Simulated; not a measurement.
**CH6B2Si: reading failed and doubtful runs**

3 inputs were typed for CH6B2Si. Each is run as it stands; the log then has to tell whether the result can be used.

Method: the settings change from run to run; program: unnamed code, Gaussian basis.

## Step 1: The relaxed structure

The structure was relaxed beforehand with PBE0-D4 in a triple-zeta def2 set.

10 atoms, charge 0, spin multiplicity 1.

Atoms are counted from 1 here; the program's logs count them from 0.

Bond lengths: B1–Si2 1.901 Å, B1–B3 1.693 Å, B1–H5 1.183 Å, B1–H6 1.323 Å, Si2–B3 2.101 Å, Si2–C4 1.869 Å, Si2–H7 1.492 Å, B3–C4 1.590 Å, B3–H6 1.370 Å, B3–H8 1.194 Å, C4–H9 1.086 Å, C4–H10 1.088 Å. Angles: Si2–B1–B3 71.3°, Si2–B1–H5 143.9°, Si2–B1–H6 103.2°, B3–B1–H5 140.2°, B3–B1–H6 52.3°, H5–B1–H6 111.2°, B1–Si2–B3 49.7°, B1–Si2–C4 92.5°, B1–Si2–H7 120.6°, B3–Si2–C4 46.8°, B3–Si2–H7 118.9°, C4–Si2–H7 117.6°, B1–B3–Si2 59.0°, B1–B3–C4 112.0°, B1–B3–H6 49.8°, B1–B3–H8 120.4°, Si2–B3–C4 58.9°, Si2–B3–H6 92.2° and more.

## Step 2: Input 1

File in.yaml:

```yaml
crystal:
  periodic: [false, false, false]
  atoms:
    - {symbol: B, position_ang: [-1.121721, 0.395297, -0.830770]}
    - {symbol: Si, position_ang: [0.768549, 0.566984, -0.927239]}
    - {symbol: B, position_ang: [-0.429771, -0.509527, 0.421755]}
    - {symbol: C, position_ang: [0.986601, 0.065374, 0.859457]}
    - {symbol: H, position_ang: [-2.120675, 0.457188, -1.462340]}
    - {symbol: H, position_ang: [-1.367802, 0.487335, 0.465715]}
    - {symbol: H, position_ang: [1.547130, -0.182463, -1.955423]}
    - {symbol: H, position_ang: [-0.915092, -1.547627, 0.756140]}
    - {symbol: H, position_ang: [0.993957, 0.891903, 1.564180]}
    - {symbol: H, position_ang: [1.741926, -0.675565, 1.111426]}
basis:
  gaussian: {orbitals: def2-TZVPP, final_grid: {core_spheres: 1, valence_spheres: 1, degree: 3}}
hamiltonian: {xc: {name: wB97M-V}}
output: {forces: true}
```

Started as:

```console
> dft run in.yaml --threads 2 --pin off --events-out ev --progress --plain --max-ram 4352MiB
```

The log of the run (excerpt; [...] marks lines left out):

```text
Functional definition: wB97M-V
  name "wB97M-V"
  cite "Mardirossian & Head-Gordon, J. Chem. Phys. 144, 214110 (2016) doi:10.1063/1.4952647"
  cite "Becke, J. Chem. Phys. 107, 8554 (1997) doi:10.1063/1.475007"
  cite "Vydrov & Van Voorhis, J. Chem. Phys. 133, 244103 (2010) doi:10.1063/1.3521275"
  # Of w^i u^j: cxij and so on, Table III.
[...]
  gx(w, u) = 1 - cx + cx01*u + cx10*w
  gss(w, u) = css00 + css04*u^4 + css10*w + css20*w^2 + css43*w^4*u^3
  gos(w, u) = cos00 + cos10*w + (cos20 + cos21*u)*w^2 + (cos60 + cos61*u)*w^6
[...]
      + integral(e_c_pw_mod_opposite_spin*gos(b97_w_opposite, b97_u_opposite)) + vv10(b, c)
1163 factors; their error is unknown
309 factors; integrals over basis functions are off by at most 9.1e-6 eV
[...]
a density is far from that of the atoms, so the factors are made again for it
1345 factors; integrals over basis functions are off by at most 1.1e-3 eV
309 factors; integrals over basis functions are off by at most 8.8e-6 eV
[...]
mean field -10349.66784336 eV, -380.3432779868 hartree, gradient 2.0e-5 eV, S^2 0.000000; 0 other end points of the search recorded, 0 dependent functions left out
[...]
reference -10349.66814141 eV, -380.3432889397 hartree; 18, 18 occupied and 201, 201 virtual orbitals, 1345 factors
Total energy: -10349.66814141 eV, -380.3432889397 hartree
Atom 0 at    -1.121721     0.395297    -0.830770 Å, force    -0.372760    -1.496610     0.896556 eV/Å
Atom 1 at     0.768549     0.566984    -0.927239 Å, force    -5.727690    -2.827364     7.191738 eV/Å
Atom 2 at    -0.429771    -0.509527     0.421755 Å, force     5.838031     7.431408    -4.215221 eV/Å
Atom 3 at     0.986601     0.065374     0.859457 Å, force    -2.332455    -3.172587     1.518110 eV/Å
Atom 4 at    -2.120675     0.457188    -1.462340 Å, force     7.147125    -0.068652     3.944739 eV/Å
Atom 5 at    -1.367802     0.487335     0.465715 Å, force    -0.176033    -1.060506    -1.019042 eV/Å
Atom 6 at     1.547130    -0.182463    -1.955423 Å, force    -0.343528     0.484484     0.479813 eV/Å
Atom 7 at    -0.915092    -1.547627     0.756140 Å, force     0.717287     1.333023     0.478794 eV/Å
Atom 8 at     0.993957     0.891903     1.564180 Å, force    -1.090997    -5.199383    -7.994185 eV/Å
Atom 9 at     1.741926    -0.675565     1.111426 Å, force    -3.658979     4.576187    -1.281302 eV/Å
Dipole moment:     0.252676     0.096900    -0.009050 e Å
```

Run time: 27 s. Hardware: 2 threads of AMD EPYC 7B13, shared host; peak memory 0.65 GiB.

What is wrong: The run converged, but a converged run isn't a right one. The integration grid is far too coarse. Its energy carries the error of the grid. To mend it, drop final_grid and take the default grid.

## Step 3: Input 2

File in.yaml:

```yaml
crystal:
  periodic: [false, false, false]
  atoms:
    - {symbol: B, position_ang: [-1.121721, 0.395297, -0.830770]}
    - {symbol: Si, position_ang: [0.768549, 0.566984, -0.927239]}
    - {symbol: B, position_ang: [-0.429771, -0.509527, 0.421755]}
    - {symbol: C, position_ang: [0.986601, 0.065374, 0.859457]}
    - {symbol: H, position_ang: [-2.120675, 0.457188, -1.462340]}
    - {symbol: H, position_ang: [-1.367802, 0.487335, 0.465715]}
    - {symbol: H, position_ang: [1.547130, -0.182463, -1.955423]}
    - {symbol: H, position_ang: [-0.915092, -1.547627, 0.756140]}
    - {symbol: H, position_ang: [0.993957, 0.891903, 1.564180]}
    - {symbol: H, position_ang: [1.741926, -0.675565, 1.111426]}
basis:
  gaussian: {orbitals: aug-pcseg-2}
magnetization: {spin_polarized: true, initial_magnetization: 2}
hamiltonian: {xc: {name: HSE06}, dispersion: d3bj}
accuracy: high
multiplicity: 3
output: {forces: true}
```

The command is unchanged.

The log of the run:

```text
Error: YAML parse error: error: line 19 column 1: unknown field `multiplicity`, expected one of crystal, accuracy, basis, kpoints, hamiltonian, magnetization, projection, total_charge, correlation, batch, efield, external_charges, scf, relax, neb, saddle, md, ramp, phonons, dielectric, real_time, elastic, magnetic_configurations, gw, evaluate, workflow, output, checkpoint, execution
  --> <input>:19:1
   |
17 | hamiltonian: {xc: {name: HSE06}, dispersion: d3bj}
18 | accuracy: high
19 | multiplicity: 3
   | ^ unknown field `multiplicity`, expected one of crystal, accuracy, basis, kpoints, hamiltonian, magnetization, projection, total_charge, correlation, batch, efield, external_charges, scf, relax, neb, saddle, md, ramp, phonons, dielectric, real_time, elastic, magnetic_configurations, gw, evaluate, workflow, output, checkpoint, execution
20 | output: {forces: true}
   |
```

Wall time 0.05 s (2 threads of AMD EPYC 7B13, shared host).

**Diagnosis.** Refused before any calculation. The input holds a key that doesn't belong there. It also asks for charge 0 and multiplicity 3, another species or state than the molecule above. To mend it, remove the key, or spell it as the input reference has it, and set charge and spin to those of the species named.

## Step 4: Input 3

File in.yaml:

```yaml
crystal:
  periodic: [false, false, false]
  atoms:
    - {symbol: B, position_ang: [-1.121721, 0.395297, -0.830770]}
    - {symbol: Si, position_ang: [0.768549, 0.566984, -0.927239]}
    - {symbol: B, position_ang: [-0.429771, -0.509527, 0.421755]}
    - {symbol: C, position_ang: [0.986601, 0.065374, 0.859457]}
    - {symbol: H, position_ang: [-2.120675, 0.457188, -1.462340]}
    - {symbol: H, position_ang: [-1.367802, 0.487335, 0.465715]}
    - {symbol: H, position_ang: [1.547130, -0.182463, -1.955423]}
    - {symbol: H, position_ang: [-0.915092, -1.547627, 0.756140]}
    - {symbol: H, position_ang: [0.993957, 0.891903, 1.564180]}
    - {symbol: H, position_ang: [1.741926, -0.675565, 1.111426]}
basis:
  gaussian: {orbitals: cc-pVTZ-DK, final_grid: {core_spheres: 1, valence_spheres: 1, degree: 5}}
hamiltonian: {xc: {name: r2SCAN}}
output: {forces: true}
```

The command is unchanged.

The log of the run (excerpt; [...] marks lines left out):

```text
Functional definition: r2SCAN
  name "r2SCAN"
  cite "Furness, Kaplan, Ning, Perdew & Sun, J. Phys. Chem. Lett. 11, 8208 (2020) doi:10.1021/acs.jpclett.0c02405"
  cite "Furness, Kaplan, Ning, Perdew & Sun, J. Phys. Chem. Lett. 11, 9248 (2020) doi:10.1021/acs.jpclett.0c03077"
  parent r2scan
[...]
1220 factors; their error is unknown
[...]
mean field -10354.75466340 eV, -380.5302151752 hartree, gradient 8.6e-5 eV, S^2 0.000000; 0 other end points of the search recorded, 0 dependent functions left out
[...]
reference -10354.75473206 eV, -380.5302176984 hartree; 18, 18 occupied and 190, 190 virtual orbitals, 1220 factors
Total energy: -10354.75473206 eV, -380.5302176984 hartree
Relativity: scalar
Atom 0 at    -1.121721     0.395297    -0.830770 Å, force    10.159638    -2.987796     7.858413 eV/Å
Atom 1 at     0.768549     0.566984    -0.927239 Å, force    -9.691464    -7.172916     9.713875 eV/Å
Atom 2 at    -0.429771    -0.509527     0.421755 Å, force     8.296941     7.289568    -5.197974 eV/Å
Atom 3 at     0.986601     0.065374     0.859457 Å, force    -7.236111    -0.803889    -5.881846 eV/Å
Atom 4 at    -2.120675     0.457188    -1.462340 Å, force     1.909688     0.383319     1.862595 eV/Å
Atom 5 at    -1.367802     0.487335     0.465715 Å, force     0.704266    -1.032704    -3.034270 eV/Å
Atom 6 at     1.547130    -0.182463    -1.955423 Å, force    -0.559996     0.873127     1.228127 eV/Å
Atom 7 at    -0.915092    -1.547627     0.756140 Å, force     1.910542     4.092181    -0.987011 eV/Å
Atom 8 at     0.993957     0.891903     1.564180 Å, force    -0.268509    -5.976792    -4.381545 eV/Å
Atom 9 at     1.741926    -0.675565     1.111426 Å, force    -5.224995     5.335903    -1.180363 eV/Å
Dipole moment:     0.432629     0.233791    -0.040160 e Å
```

Run time: 4.9 s. Hardware: 2 threads of AMD EPYC 7B13, shared host; peak memory 0.46 GiB.

What is wrong: It ended without an error, which proves nothing about the input. The integration grid is far too coarse. Its energy carries the error of the grid. To mend it, drop final_grid and take the default grid.

## Step 5: How the tries ended

```tsv
input	level	ended	cause	time
1	wB97M-V/def2-TZVPP	converged	the integration grid is far too coarse	27 s
2	HSE06/aug-pcseg-2	refused	the input holds a key that doesn't belong there	0.05 s
3	r2SCAN/cc-pVTZ-DK	converged	the integration grid is far too coarse	4.9 s
```

In words: 2 converged, 1 refused. A refusal costs next to no computing time. The dangerous case is the input that converges on a wrong geometry, charge, spin, basis or grid: often only a look at the input shows it.
